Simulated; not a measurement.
# CO on a Ir(111) slab cut from the Fm-3m phase: a probe moved over the surface at fixed height, part 2 of 4

Aim: map the energy of CO on a Ir(111) slab cut from the Fm-3m phase (12 atoms of substrate and one adsorbate in a 2 × 2 cell) over two coordinates, and find its wells, ridges and stiffness.

DFT PBE+D3(BJ), scalar-relativistic, plane waves, PAW. Earlier steps stand in the parts before.

### 5 Point (2/6, 4/6) of the map's two axes

The input, input.yaml:

```yaml
crystal:
  lattice:
    - [5.4309029927, 0.0, 0.0]
    - [-2.7154514963, 4.7032999572, 0.0]
    - [0.0, 0.0, 23.3903533333]
  atoms:
    - { symbol: Ir, position: [0.3333333333, 0.1666666667, 0.1710106702] }
    - { symbol: Ir, position: [0.3333333333, 0.6666666667, 0.1710106702] }
    - { symbol: Ir, position: [0.8333333333, 0.1666666667, 0.1710106702] }
    - { symbol: Ir, position: [0.8333333333, 0.6666666667, 0.1710106702] }
    - { symbol: Ir, position: [0.1666666667, 0.3333333333, 0.2637950696] }
    - { symbol: Ir, position: [0.1666666667, 0.8333333333, 0.2637950696] }
    - { symbol: Ir, position: [0.6666666667, 0.3333333333, 0.2637950696] }
    - { symbol: Ir, position: [0.6666666667, 0.8333333333, 0.2637950696] }
    - { symbol: Ir, position: [0.0, 0.0, 0.3565723533] }
    - { symbol: Ir, position: [0.0, 0.5, 0.3565723533] }
    - { symbol: Ir, position: [0.5, 0.0, 0.3565723533] }
    - { symbol: Ir, position: [0.5, 0.5, 0.3565723533] }
    - { symbol: O, position: [0.1666666667, 0.3333333333, 0.4976561563] }
    - { symbol: C, position: [0.1666666667, 0.3333333333, 0.5468217239] }
basis:
  ecutwfc: 420
kpoints:
  mp_grid: { grid: [6, 6, 1] }
hamiltonian:
  xc: pbe
  pseudopotentials: { kind: paw, paw: { folder: soft_1 } }
  dispersion: d3bj
scf:
  occupations: { method: gaussian, width: 0.1 }
output:
  forces: true
  eigenvalues: true
efield:
  axis: 3
  dipole_correction: true
  ramp_width: 0.04
```

Launch:

```bash
$ dft run input.yaml --threads 4 --pin off --max-ram 12288MiB --backend cpu --events-out ev --progress --plain --runs-dir out
```

Standard output (excerpt; [...] marks lines left out):

```text
[...]
SCF converged after 11 iterations
Free energy (F): -144057.167110 eV
[...]
E sigma→0 (E₀):  -144057.126313 eV
Entropy (-TS):   -0.081593 eV (-5.828 meV/atom)
Fermi energy:    3.867870 eV
Dipole field:    D = -0.002695 V/Å  (p = -0.008897 e·Å, saw-weighted, corrected)
Work function:   Φ+ = 5.4003 eV   Φ− = 5.3373 eV
[...]
  atom   2  Ir     0.00000000     0.00419653     0.00456314
  atom   3  Ir    -0.00363430    -0.00209826     0.00456314
  atom   4  Ir     0.00000000    -0.00000000     0.00182392
  atom   5  Ir     0.00000000    -0.00000000    -0.01253850
  atom   6  Ir     0.00210470     0.00121515    -0.00275823
  atom   7  Ir    -0.00000000    -0.00243030    -0.00275823
  atom   8  Ir    -0.00210470     0.00121515    -0.00275823
[...]
--- Band table (eV; the first three rows and the last of 7) ---
[...]
```

Wall time 13 s (4 threads of Arm Neoverse V2, shared host); peak memory 1.7 GiB.

This gives work function 5.40 eV (top face), 5.34 eV (bottom face); dipole along +c -0.009 e·Å per cell.

### 6 Point (4/6, 2/6) of the map's two axes

input.yaml, as its differences from that of step 5:

```diff
@@ -18,4 +18,4 @@
     - { symbol: Ir, position: [0.5, 0.5, 0.3565723533] }
-    - { symbol: O, position: [0.1666666667, 0.3333333333, 0.4976561563] }
-    - { symbol: C, position: [0.1666666667, 0.3333333333, 0.5468217239] }
+    - { symbol: O, position: [0.3333333333, 0.1666666667, 0.4976561563] }
+    - { symbol: C, position: [0.3333333333, 0.1666666667, 0.5468217239] }
 basis:
```

Launch:

```bash
$ dft run input.yaml --threads 4 --pin off --max-ram 12288MiB --backend cpu --events-out ev --progress --plain --runs-dir out
```

Standard output:

```text
Warning: RAYON_NUM_THREADS=4 ignored (pool sized by the plan → 4); use --threads N
[... 10 set-up lines as earlier in the session ...]
Crystal: 14 atoms, lattice volume = 597.464 Å³
Basis set: ecut = 420 eV, 11581 PW (Γ), exchange–correlation on 80×80×320 points (8 copies of the dense FFT grid, shifted against one another)
Bands: 129, of which v1, the nominal top of the filled ones, is band 107 counted from 1 (106 counted from 0)
[... 1 set-up line as earlier in the session ...]
Space group: P3m1 (ITA 156), of the structure as read, at distance tolerance 8.4e-5 Å
k-points: 7 of 36 (time reversal used)
[... 9 set-up lines as earlier in the session ...]
SCF iter   1: F=—  HF=-144059.524479 eV  |F-HF|=—  |Δ(HF+E_count)|=         —  Δρ=3.64e-2  dr2=8.68e0  ethr=3.10e-3  p=-0.000 e·Å  D=-4.58e-7 V/Å  ΔV_dip=0.00 eV  dr2_dipole=4.83e-3  V_vac-E_F(+/−)=6.51/6.51 eV  ⟨swp⟩=8.3  Hψ=4391  notcnv=0  defer=4
efield: sawtooth ramp at fractional position 0.8389 (placed from the atoms, in the widest stretch of the axis that holds none; the zero of the levels goes with the place), width 0.0400; the density the first Hamiltonian is built on has a dipole p = -0.000 e·Å; the dipole correction subtracts the counter field D = -4.58e-7 V/Å, which shifts the + side's vacuum level by +0.00 eV against the − side's; the planar-averaged density in the ramp window peaks in size at 1.0e-6 e/Å³
preconditioner: auto → LDOS  [insulator: Δε(μ)=0.149 eV  Ē_g=6.722 eV  σ=0.100 eV  W_gap=0.61  n_scr=94 (ndim 8)  ℏωp=16.5 eV  f_vac=0.597  D(μ)=12.30/eV (n_scr^D=80)  ε∞_Penn≈7.0  β→1.0]
SCF iter   2: F=—  HF=-144061.601928 eV  |F-HF|=—  |Δ(HF+E_count)|=    2.08e0  Δρ=5.24e-2  dr2=2.01e1  ethr=3.10e-3  p=0.179 e·Å  D=5.42e-2 V/Å  ΔV_dip=-1.27 eV  dr2_dipole=1.90e-1  V_vac-E_F(+/−)=3.83/5.10 eV  ⟨swp⟩=3.1  Hψ=2261  notcnv=0  defer=78  recentre
SCF iter   3: F=—  HF=-144057.703351 eV  |F-HF|=—  |Δ(HF+E_count)|=    3.90e0  Δρ=2.04e-2  dr2=2.70e0  ethr=3.10e-3  p=-0.104 e·Å  D=-3.14e-2 V/Å  ΔV_dip=0.73 eV  dr2_dipole=2.77e-2  V_vac-E_F(+/−)=6.58/5.85 eV  ⟨swp⟩=3.0  Hψ=2002  notcnv=0  defer=77
SCF iter   4: F=—  HF=-144057.173077 eV  |F-HF|=—  |Δ(HF+E_count)|=   5.30e-1  Δρ=4.19e-3  dr2=9.34e-2  ethr=1.26e-3  p=-0.006 e·Å  D=-1.82e-3 V/Å  ΔV_dip=0.04 eV  dr2_dipole=1.78e-4  V_vac-E_F(+/−)=5.65/5.60 eV  ⟨swp⟩=2.3  Hψ=1542  notcnv=0  defer=72
SCF iter   5: F=—  HF=-144057.163236 eV  |F-HF|=—  |Δ(HF+E_count)|=   9.84e-3  Δρ=9.29e-4  dr2=4.89e-3  ethr=4.37e-5  p=-0.011 e·Å  D=-3.41e-3 V/Å  ΔV_dip=0.08 eV  dr2_dipole=4.04e-6  V_vac-E_F(+/−)=5.52/5.44 eV  ⟨swp⟩=2.9  Hψ=1357  notcnv=0  defer=75
SCF iter   6: F=—  HF=-144057.165248 eV  |F-HF|=—  |Δ(HF+E_count)|=   2.01e-3  Δρ=3.41e-4  dr2=1.48e-3  ethr=2.29e-6  p=-0.008 e·Å  D=-2.38e-3 V/Å  ΔV_dip=0.06 eV  dr2_dipole=1.84e-6  V_vac-E_F(+/−)=5.44/5.39 eV  ⟨swp⟩=2.3  Hψ=1365  notcnv=0  defer=78
SCF iter   7: F=—  HF=-144057.165576 eV  |F-HF|=—  |Δ(HF+E_count)|=   3.28e-4  Δρ=1.26e-4  dr2=2.86e-4  ethr=6.93e-7  p=-0.009 e·Å  D=-2.85e-3 V/Å  ΔV_dip=0.07 eV  dr2_dipole=3.77e-7  V_vac-E_F(+/−)=5.42/5.35 eV  ⟨swp⟩=2.0  Hψ=1279  notcnv=0  defer=78
SCF iter   8: F=—  HF=-144057.165598 eV  |F-HF|=—  |Δ(HF+E_count)|=   2.29e-5  Δρ=3.37e-5  dr2=7.94e-6  ethr=1.34e-7  p=-0.009 e·Å  D=-2.74e-3 V/Å  ΔV_dip=0.06 eV  dr2_dipole=1.44e-8  V_vac-E_F(+/−)=5.40/5.34 eV  ⟨swp⟩=2.1  Hψ=1302  notcnv=0  defer=78
SCF iter   9: F=—  HF=-144057.166086 eV  |F-HF|=—  |Δ(HF+E_count)|=   4.88e-4  Δρ=1.24e-5  dr2=2.58e-6  ethr=3.71e-9  p=-0.009 e·Å  D=-2.69e-3 V/Å  ΔV_dip=0.06 eV  dr2_dipole=5.99e-9  V_vac-E_F(+/−)=5.40/5.34 eV  ⟨swp⟩=3.0  Hψ=1804  notcnv=0  defer=78
SCF iter  10: F=—  HF=-144057.166087 eV  |F-HF|=—  |Δ(HF+E_count)|=   6.05e-7  Δρ=5.11e-6  dr2=2.23e-7  ethr=1.21e-9  p=-0.009 e·Å  D=-2.68e-3 V/Å  ΔV_dip=0.06 eV  dr2_dipole=1.13e-9  V_vac-E_F(+/−)=5.40/5.34 eV  ⟨swp⟩=2.1  Hψ=1237  notcnv=0  defer=78
SCF iter  11: F=-144057.166087 eV  HF=-144057.166087 eV  |F-HF|=7.25e-8  |Δ(HF+E_count)|=   4.57e-7  Δρ=1.62e-6  dr2=1.25e-8  ethr=4.67e-11  p=-0.009 e·Å  D=-2.68e-3 V/Å  ΔV_dip=0.06 eV  dr2_dipole=6.60e-11  V_vac-E_F(+/−)=5.40/5.34 eV  ⟨swp⟩=15.7  Hψ=4451  notcnv=0
SCF 1 converged in 11 iterations: F = -144057.166087 eV  dr2 = 1.25e-8
SCF converged after 11 iterations
Free energy (F): -144057.166087 eV
Harris-Foulkes:  -144057.166087 eV  (|F-HF|=7.25e-8)
Internal energy: -144057.084502 eV  (E = F + TS)
E sigma→0 (E₀):  -144057.125294 eV
Entropy (-TS):   -0.081586 eV (-5.828 meV/atom)
Fermi energy:    3.868126 eV
Dipole field:    D = -0.002684 V/Å  (p = -0.008863 e·Å, saw-weighted, corrected)
Work function:   Φ+ = 5.3999 eV   Φ− = 5.3371 eV
Levels:          The Fermi level and band energies are counted from a zero that moves with the ramp; work functions are not
--- Per-component energies (eV) ---
  E_band       = -5454.933187
  E_kinetic    = 6708.687099
  E_local      = -317229.379739  (includes V_loc(G=0)·N_el)
  E_nonlocal   = 2360.592558
  E_hartree    = 154666.091049
  E_xc         = -2866.298114
  E_vxc        = -3208.318345  (∫ρ·V_xc dr)
  E_paw        = -111444.299828  (= ΣΔE_a)
  E_vpaw       = -3417.579163  (= ΣTr[D̂ρ^β])
  E_aug_tail   = 0.004930  (compensation charges beyond the density's cutoff)
  E_efield     = 0.000012  (sawtooth field / dipole correction)
  E_vefield    = -1.118850  (∫n·V_field dr)
  E_ewald      = 123753.492425
  E_disp       = -5.974892  (pairwise vdW)
  E_smearing   = -0.081586  (= −TS)
  E_closure    = -0.000000  (closes the sum)
  Σ components = -144057.166087   (vs F -144057.166087, Δ=0.00e0)
--- Forces (eV/Å), atoms counted from 1 ---
  atom   1  Ir     0.00000000    -0.00000000     0.00436621
  atom   2  Ir     0.00651731     0.00376277     0.00483945
  atom   3  Ir    -0.00000000    -0.00752554     0.00483945
  atom   4  Ir    -0.00651731     0.00376277     0.00483945
  atom   5  Ir    -0.00238069     0.00137449    -0.00606942
  atom   6  Ir    -0.00000000    -0.00274899    -0.00606942
  atom   7  Ir     0.00238069     0.00137449    -0.00606942
  atom   8  Ir    -0.00000000     0.00000000    -0.01024017
  atom   9  Ir    -0.01145844    -0.00661553    -0.01924151
  atom  10  Ir    -0.00000000    -0.00000000     0.00935765
  atom  11  Ir     0.01145844    -0.00661553    -0.01924151
  atom  12  Ir     0.00000000     0.01323107    -0.01924151
  atom  13  O      0.00000000    -0.00000000     1.57872147
  atom  14  C     -0.00000000     0.00000000    -1.52081604
  max |Σ_I F_I| component: 2.53e-5 eV/Å
--- Band table (eV; the first three rows and the last of 7) ---
  k-point 0: bands = ["-89.1993", "-89.1589", "-89.1511", "-89.1511", "-88.5702", "-88.5659", "-88.5276", "-88.5276", "-88.5261", "-88.5236", "-88.5236", "-88.5220", "-46.3307", "-46.3307", "-46.3283", "-46.1873", "-46.0835", "-46.0759", "-46.0759", "-45.8555", "-45.8555", "-45.8510", "-45.7016", "-45.7016", "-45.6896", "-45.6896", "-45.6894", "-45.6070", "-45.6057", "-45.6057", "-45.3483", "-45.2684", "-45.2684", "-45.2657", "-45.2413", "-45.2402", "-45.2402", "-45.2311", "-45.2296", "-45.2296", "-45.2240", "-45.2218", "-45.2218", "-45.2186", "-45.0954", "-45.0954", "-45.0906", "-45.0906", "-20.0861", "-6.3923", "-5.2417", "-4.2624", "-3.9636", "-3.7125", "-3.7125", "-3.7114", "-3.3574", "-3.3574", "-3.3557", "-2.8225", "-2.8222", "-2.8222", "-2.7099", "-2.7099", "-2.3919", "-2.3913", "-2.3913", "-0.8593", "-0.8588", "-0.8588", "-0.1721", "-0.1429", "-0.1429", "-0.1332", "-0.0080", "-0.0080", "0.0880", "0.3311", "0.4648", "0.4648", "0.4666", "0.5365", "0.5365", "0.9644", "0.9644", "1.1453", "1.1453", "1.1494", "2.6219", "2.6231", "2.6231", "2.6802", "2.6881", "2.6881", "2.7198", "2.7469", "2.7469", "3.5227", "3.5227", "4.1860", "4.2327", "4.2327", "4.2437", "4.4026", "4.4026", "4.4035", "4.6055", "4.6055", "4.8079", "4.8079", "4.8100", "4.8482", "4.8482", "4.8546", "5.4219", "5.4224", "5.4224", "5.5083", "5.5084", "5.5084", "6.8445", "6.8445", "7.0822", "7.0911", "7.0911", "7.3904", "7.3906", "7.3906", "8.6018"]
  k-point 1: bands = ["-89.1963", "-89.1601", "-89.1528", "-89.1511", "-88.5673", "-88.5631", "-88.5302", "-88.5276", "-88.5265", "-88.5261", "-88.5236", "-88.5224", "-46.3084", "-46.3066", "-46.2902", "-46.1776", "-46.0822", "-46.0739", "-46.0711", "-45.8815", "-45.8784", "-45.8438", "-45.7485", "-45.7120", "-45.6669", "-45.6669", "-45.6507", "-45.5922", "-45.5914", "-45.5807", "-45.3374", "-45.2669", "-45.2668", "-45.2646", "-45.2625", "-45.2617", "-45.2515", "-45.2503", "-45.2309", "-45.2275", "-45.2248", "-45.2227", "-45.2209", "-45.2203", "-45.1335", "-45.1301", "-45.1052", "-45.1001", "-20.0861", "-6.1242", "-5.2389", "-3.9940", "-3.7025", "-3.6815", "-3.4863", "-3.4857", "-3.2509", "-3.1856", "-3.1840", "-2.7507", "-2.7159", "-2.7125", "-2.6881", "-2.6868", "-2.2674", "-2.1241", "-2.1239", "-0.8664", "-0.8659", "-0.7890", "-0.3582", "-0.1449", "-0.0489", "-0.0351", "-0.0334", "0.0090", "0.0840", "0.1984", "0.1992", "0.2006", "0.5333", "0.6780", "0.7125", "0.8797", "0.8950", "1.0882", "1.0902", "1.1863", "2.1207", "2.2189", "2.2225", "2.3275", "2.6010", "2.6017", "2.6207", "2.6405", "2.6879", "3.1748", "3.4243", "3.4256", "3.5456", "3.6451", "4.0779", "4.0781", "4.1389", "4.2044", "4.2121", "4.2837", "4.2867", "4.4425", "4.4446", "4.5641", "4.6205", "5.0457", "5.0602", "5.0609", "5.1551", "5.1823", "5.8880", "6.2726", "6.2763", "6.7773", "6.8479", "7.1356", "7.1364", "7.7946", "8.4081", "8.4162", "8.8385"]
  k-point 2: bands = ["-89.1885", "-89.1659", "-89.1549", "-89.1511", "-88.5594", "-88.5553", "-88.5379", "-88.5338", "-88.5276", "-88.5266", "-88.5236", "-88.5225", "-46.2538", "-46.2510", "-46.1811", "-46.1518", "-46.0918", "-46.0664", "-46.0616", "-45.9433", "-45.9392", "-45.8699", "-45.8163", "-45.7401", "-45.6135", "-45.6135", "-45.5538", "-45.5532", "-45.5440", "-45.5020", "-45.3143", "-45.3141", "-45.3135", "-45.3115", "-45.3099", "-45.2689", "-45.2602", "-45.2514", "-45.2498", "-45.2429", "-45.2298", "-45.2287", "-45.2268", "-45.2052", "-45.2046", "-45.1956", "-45.1320", "-45.1259", "-20.0859", "-5.3963", "-5.2280", "-3.7979", "-3.3207", "-3.0260", "-2.9906", "-2.9062", "-2.9061", "-2.7863", "-2.7819", "-2.7287", "-2.7116", "-2.5403", "-2.2957", "-2.2951", "-1.9174", "-1.4494", "-1.4491", "-0.9488", "-0.9281", "-0.9273", "-0.7012", "-0.5594", "-0.4208", "-0.4196", "-0.1251", "-0.0088", "0.0180", "0.3165", "0.3168", "0.5601", "0.6093", "0.7125", "0.7407", "0.7682", "0.7693", "0.8675", "1.0095", "1.4312", "1.5312", "1.5715", "1.5761", "1.8268", "1.8467", "1.8483", "1.9184", "2.1038", "2.2331", "2.2345", "2.4622", "2.5809", "3.0261", "3.1259", "3.1675", "3.1679", "3.5316", "3.5368", "3.6570", "3.6585", "3.9173", "3.9399", "4.1167", "4.3116", "4.3161", "4.6605", "4.7874", "4.9543", "4.9558", "5.1487", "6.6267", "6.8018", "6.8571", "6.8703", "6.9711", "7.3987", "7.5630", "7.5642", "9.2520", "9.2892", "9.4292"]
  k-point 6: bands = ["-89.1771", "-89.1679", "-89.1679", "-89.1475", "-88.5438", "-88.5438", "-88.5423", "-88.5397", "-88.5397", "-88.5382", "-88.5217", "-88.5176", "-46.1467", "-46.1467", "-46.1084", "-46.0994", "-46.0993", "-46.0760", "-46.0760", "-46.0718", "-46.0410", "-45.8325", "-45.8325", "-45.8302", "-45.5149", "-45.5067", "-45.5041", "-45.4483", "-45.4435", "-45.4426", "-45.4424", "-45.4149", "-45.4139", "-45.4139", "-45.2747", "-45.2739", "-45.2734", "-45.2392", "-45.2390", "-45.2375", "-45.2375", "-45.2333", "-45.2122", "-45.2117", "-45.2111", "-45.2022", "-45.2018", "-45.2010", "-20.0858", "-5.2365", "-3.8417", "-3.8401", "-3.8388", "-2.7309", "-2.7309", "-2.4358", "-2.4352", "-2.4344", "-2.0415", "-2.0413", "-2.0258", "-1.8357", "-1.8334", "-1.8333", "-1.6617", "-1.6614", "-1.6601", "-1.2388", "-1.2387", "-0.7673", "-0.7671", "-0.7668", "-0.4226", "-0.4184", "-0.4182", "-0.2663", "-0.2556", "-0.2543", "-0.0913", "0.0923", "0.0927", "0.1052", "0.1660", "0.8042", "0.8048", "0.8156", "0.8506", "1.1444", "1.1450", "1.1450", "1.1684", "1.1690", "1.1759", "1.8354", "1.8357", "1.8452", "2.4708", "2.4715", "2.5001", "2.5001", "2.5129", "2.8563", "2.8572", "2.8683", "3.8275", "3.8277", "3.8277", "3.9694", "3.9733", "4.0749", "4.0750", "4.0755", "4.1738", "4.1745", "4.1969", "4.3225", "4.3229", "4.3273", "4.3579", "6.5784", "6.6034", "6.7355", "6.7612", "6.7858", "9.4926", "9.4935", "9.6334", "9.7590", "9.7773"]
```

Run time: 13 s. Hardware: 4 threads of Arm Neoverse V2, shared host; peak memory 1.7 GiB.

This gives work function 5.40 eV (top face), 5.34 eV (bottom face); dipole along +c -0.009 e·Å per cell.

### 7 Grid point (0/6, 1/6) of the map's two axes

input.yaml, as its differences from that of step 6:

```diff
@@ -18,4 +18,4 @@
     - { symbol: Ir, position: [0.5, 0.5, 0.3565723533] }
-    - { symbol: O, position: [0.3333333333, 0.1666666667, 0.4976561563] }
-    - { symbol: C, position: [0.3333333333, 0.1666666667, 0.5468217239] }
+    - { symbol: O, position: [0.0, 0.0833333333, 0.4976561563] }
+    - { symbol: C, position: [0.0, 0.0833333333, 0.5468217239] }
 basis:
```

Launch:

```bash
$ dft run input.yaml --threads 4 --pin off --max-ram 12288MiB --backend cpu --events-out ev --progress --plain --runs-dir out
```

Standard output (excerpt; [...] marks lines left out):

```text
[...]
SCF converged after 11 iterations
Free energy (F): -144057.173018 eV
[...]
E sigma→0 (E₀):  -144057.132365 eV
Entropy (-TS):   -0.081304 eV (-5.807 meV/atom)
Fermi energy:    3.880974 eV
Dipole field:    D = -0.001294 V/Å  (p = -0.004273 e·Å, saw-weighted, corrected)
Work function:   Φ+ = 5.3672 eV   Φ− = 5.3369 eV
[...]
  atom   2  Ir    -0.00273611     0.00388710     0.00720132
  atom   3  Ir    -0.00066901    -0.00083744     0.00437431
  atom   4  Ir     0.00139237    -0.00080288     0.00426806
  atom   5  Ir     0.00026320     0.00791990    -0.01315612
  atom   6  Ir     0.00078707    -0.00031264    -0.00862534
  atom   7  Ir     0.00022126    -0.00110870     0.00488797
  atom   8  Ir    -0.00432550    -0.00225371    -0.01019747
[...]
--- Band table (eV; the first three rows and the last of 20) ---
[...]
```

Wall time 36 s (4 threads of Arm Neoverse V2, shared host); peak memory 2.2 GiB.

From the log: work function 5.37 eV (top face), 5.34 eV (bottom face).

### 8 The run at (0/6, 3/6) of the map's two axes

input.yaml, as its differences from that of step 7:

```diff
@@ -18,4 +18,4 @@
     - { symbol: Ir, position: [0.5, 0.5, 0.3565723533] }
-    - { symbol: O, position: [0.0, 0.0833333333, 0.4976561563] }
-    - { symbol: C, position: [0.0, 0.0833333333, 0.5468217239] }
+    - { symbol: O, position: [0.0, 0.25, 0.4976561563] }
+    - { symbol: C, position: [0.0, 0.25, 0.5468217239] }
 basis:
```

Launch:

```bash
$ dft run input.yaml --threads 4 --pin off --max-ram 12288MiB --backend cpu --events-out ev --progress --plain --runs-dir out
```

Standard output (excerpt; [...] marks lines left out):

```text
[...]
SCF converged after 11 iterations
Free energy (F): -144057.167449 eV
[...]
E sigma→0 (E₀):  -144057.126673 eV
Entropy (-TS):   -0.081552 eV (-5.825 meV/atom)
Fermi energy:    3.869845 eV
Dipole field:    D = -0.002490 V/Å  (p = -0.008222 e·Å, saw-weighted, corrected)
Work function:   Φ+ = 5.3954 eV   Φ− = 5.3372 eV
[...]
  atom   2  Ir    -0.00481485     0.00552252     0.00534075
  atom   3  Ir    -0.00085377    -0.00049293     0.00402806
  atom   4  Ir     0.00174157     0.00100550     0.00290528
  atom   5  Ir     0.00423284     0.00244383    -0.01217564
  atom   6  Ir    -0.00076387    -0.00044102    -0.00766382
  atom   7  Ir    -0.00187149    -0.00259673    -0.00252741
  atom   8  Ir    -0.00318458    -0.00032239    -0.00252741
[...]
--- Band table (eV; the first three rows and the last of 13) ---
[...]
```

It took 24 s on 4 threads of Arm Neoverse V2, shared host; peak memory 2 GiB.

Read from this run: work function 5.40 eV (top face), 5.34 eV (bottom face); dipole along +c -0.008 e·Å per cell.

(Part 2 of 4 ends here.)
